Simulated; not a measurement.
# WSe2: Mg on a W site, part 3 of 4

Aim: put Mg on a W site into a supercell of WSe2 (P-3m1 host), relax it, and see where its spin, its levels and any extra charge sit.

DFT PBE, scalar-relativistic, plane waves, PAW. Earlier steps stand in the parts before.

### Step 5. Energy-resolved densities of the defect cell

Contents of input.yaml:

```yaml
crystal:
  lattice:
    - [9.95356, 0.0, 0.0]
    - [-4.97678, 8.620036, 0.0]
    - [0.0, 0.0, 24.068519]
  atoms:
    - { symbol: Mg, position: [0.2225581718, 0.1113707024, 0.1544268445] }
    - { symbol: W, position: [0.2171190022, 0.4527503543, 0.1543074099] }
    - { symbol: W, position: [0.2167569641, 0.7639120347, 0.1541957239] }
    - { symbol: W, position: [0.5693398932, 0.1164864134, 0.1542615047] }
    - { symbol: W, position: [0.5693883786, 0.452832645, 0.1542539181] }
    - { symbol: W, position: [0.5556197271, 0.7776645361, 0.1542312269] }
    - { symbol: W, position: [0.8806502972, 0.1162932953, 0.1542651605] }
    - { symbol: W, position: [0.8889462872, 0.4442889191, 0.1542656241] }
    - { symbol: W, position: [0.8805612442, 0.7638449408, 0.1542402087] }
    - { symbol: W, position: [0.1111713966, 0.2222080156, 0.8457958609] }
    - { symbol: W, position: [0.1112345256, 0.5555967604, 0.8457624939] }
    - { symbol: W, position: [0.1111712627, 0.888918806, 0.8457969014] }
    - { symbol: W, position: [0.4444631338, 0.2222107569, 0.8457954247] }
    - { symbol: W, position: [0.4444832731, 0.5555404835, 0.8457425865] }
    - { symbol: W, position: [0.4444826444, 0.8889016975, 0.8457418881] }
    - { symbol: W, position: [0.7777799192, 0.2221441605, 0.8457614027] }
    - { symbol: W, position: [0.7777803645, 0.5555940966, 0.8457627082] }
    - { symbol: W, position: [0.7778378754, 0.8888988057, 0.845742544] }
    - { symbol: Se, position: [0.1044901018, 0.2288541845, 0.2243411832] }
    - { symbol: Se, position: [0.1076350488, 0.5537350653, 0.2267142622] }
    - { symbol: Se, position: [0.1044099576, 0.8753041511, 0.2242259046] }
    - { symbol: Se, position: [0.457992344, 0.228853638, 0.2242975193] }
    - { symbol: Se, position: [0.4428375711, 0.5520662139, 0.2230129538] }
    - { symbol: Se, position: [0.4426619289, 0.8905819115, 0.2229394936] }
    - { symbol: Se, position: [0.7796453863, 0.2256525125, 0.2267201917] }
    - { symbol: Se, position: [0.7796137362, 0.5536377667, 0.226745276] }
    - { symbol: Se, position: [0.7813701962, 0.8905385398, 0.2229753169] }
    - { symbol: Se, position: [0.2222712511, 0.1111137175, 0.9156051875] }
    - { symbol: Se, position: [0.2223078148, 0.4444522857, 0.9155472779] }
    - { symbol: Se, position: [0.222308514, 0.7778113574, 0.9155485709] }
    - { symbol: Se, position: [0.5555685216, 0.1110753754, 0.9155471752] }
    - { symbol: Se, position: [0.5555671761, 0.4444510999, 0.9155481669] }
    - { symbol: Se, position: [0.5555985674, 0.7777809579, 0.9155032559] }
    - { symbol: Se, position: [0.8889258281, 0.1110751466, 0.9155471145] }
    - { symbol: Se, position: [0.8889316538, 0.4444426855, 0.9155046216] }
    - { symbol: Se, position: [0.8889253943, 0.7778098106, 0.9155478739] }
    - { symbol: Se, position: [0.1046833343, 0.2285290009, 0.0843431862] }
    - { symbol: Se, position: [0.1076240177, 0.5534654945, 0.0817798811] }
    - { symbol: Se, position: [0.1045235455, 0.8754236228, 0.0842201573] }
    - { symbol: Se, position: [0.4576465071, 0.2286683417, 0.084289952] }
    - { symbol: Se, position: [0.4427510043, 0.5519555664, 0.0855072886] }
    - { symbol: Se, position: [0.4427180551, 0.890611667, 0.0855105574] }
    - { symbol: Se, position: [0.7796448385, 0.2256321209, 0.0817933166] }
    - { symbol: Se, position: [0.7796021479, 0.5535976724, 0.0817414268] }
    - { symbol: Se, position: [0.7814092505, 0.8905809446, 0.0855092674] }
    - { symbol: Se, position: [0.2222695246, 0.1111126321, 0.7760200875] }
    - { symbol: Se, position: [0.2222514919, 0.4444008706, 0.7759981022] }
    - { symbol: Se, position: [0.2222497675, 0.7778074274, 0.7759976745] }
    - { symbol: Se, position: [0.5555715212, 0.1111317127, 0.7759958865] }
    - { symbol: Se, position: [0.5555724745, 0.4444006301, 0.7759970181] }
    - { symbol: Se, position: [0.555599449, 0.777778904, 0.7759801475] }
    - { symbol: Se, position: [0.8889792628, 0.1111305843, 0.7759979188] }
    - { symbol: Se, position: [0.8889327595, 0.4444465038, 0.7760208532] }
    - { symbol: Se, position: [0.8889785134, 0.7778058372, 0.7759987093] }
magnetization:
  spin_polarized: true
basis:
  ecutwfc: 420
  fft_grid_basis: typed
kpoints:
  mp_grid: { grid: [3, 3, 1] }
hamiltonian:
  xc: pbe
  pseudopotentials: { kind: paw }
scf:
  occupations: { method: gaussian, width: 0.05 }
  n_extra_bands: 20
output:
  forces: true
  stress: false
  eigenvalues: true
  bader: false
  write_density: false
  volumetric_format: npy
  populations: true
  band_densities:
    - { e_range: [-0.7, -0.09] }
    - { e_range: [0.1, 0.71] }
    - { e_range: [0.08, 0.37] }
  dos:
    e_range: [-30, 8]
    de: 0.02
    method: { smearing: { sigma: 0.03, scheme: gaussian } }
    projected: { site_lists: { Mg: [Mg], Se: [Se], W: [W] } }
checkpoint:
  read: start.run
  write: ck
  compress: false
  write_wavefunctions: false
  write_every: 100000
```

Command:

```console
$ dft run input.yaml --threads 8 --pin off --max-ram 16384MiB --backend cpu --events-out ev --progress --plain --runs-dir out
```

Log (excerpt; [...] marks lines left out):

```text
Warning: checkpoint.read: spin seed differs: saved 49cf7472e7fd…, current fabeab18c3a5…; the loaded state replaces the seed-built initial guess (but the starting_ns of a DFT+U solve that opens without the state's occupation matrices), so the run may converge into the producing seed's [...]
Warning: RAYON_NUM_THREADS=8 ignored (pool sized by the plan → 8); use --threads N
scf.n_extra_bands = 20 over 412 filled bands (N_el = 824.0): the run solves 432 bands
[...]
Pseudopotentials: kind: paw
Pseudopotential: Mg, paw, valence charge 10, recommended cutoff 420 eV (normal), Mg.paw
[...]
    46     Se     16.0971     0.0000
    47     Se     16.0971     0.0000
    48     Se     16.0971     0.0000
    49     Se     16.0971     0.0000
    50     Se     16.0974     0.0000
    51     Se     16.0971     0.0000
    52     Se     16.0975     0.0000
    53     Se     16.0971     0.0000
  spilling = 0.004632 (of n_electrons = 824.000000)
--- Band densities, each state counted as filled ---
  window                                       electrons  max residual (eV)  cut levels
  e_range: [-0.7, -0.09]             5.777778 + 5.777778             6.0e-6           0
  e_range: [0.1, 0.71]               2.000000 + 2.000000             4.9e-6           0
  e_range: [0.08, 0.37]              2.000000 + 2.000000             4.9e-6           0
```

It took 26 min on 8 threads of Intel Xeon Platinum 8375C at 2.90GHz (Ice Lake), shared host; peak memory 14 GiB.

A state near the Fermi level.

The state is partly localised: about 20 % lies on the atoms within 3.2 Å of the site, which are 15 % of all atoms; the largest shares are on six W atoms 3.4 Å from the site (45 % together). Its character is W 5d (70 %) and Se 4p (30 %). The window holds 4 spin-orbitals, empty. The perfect supercell's gap is 1.5 eV at this level.

(Continued in part 4 of 4.)
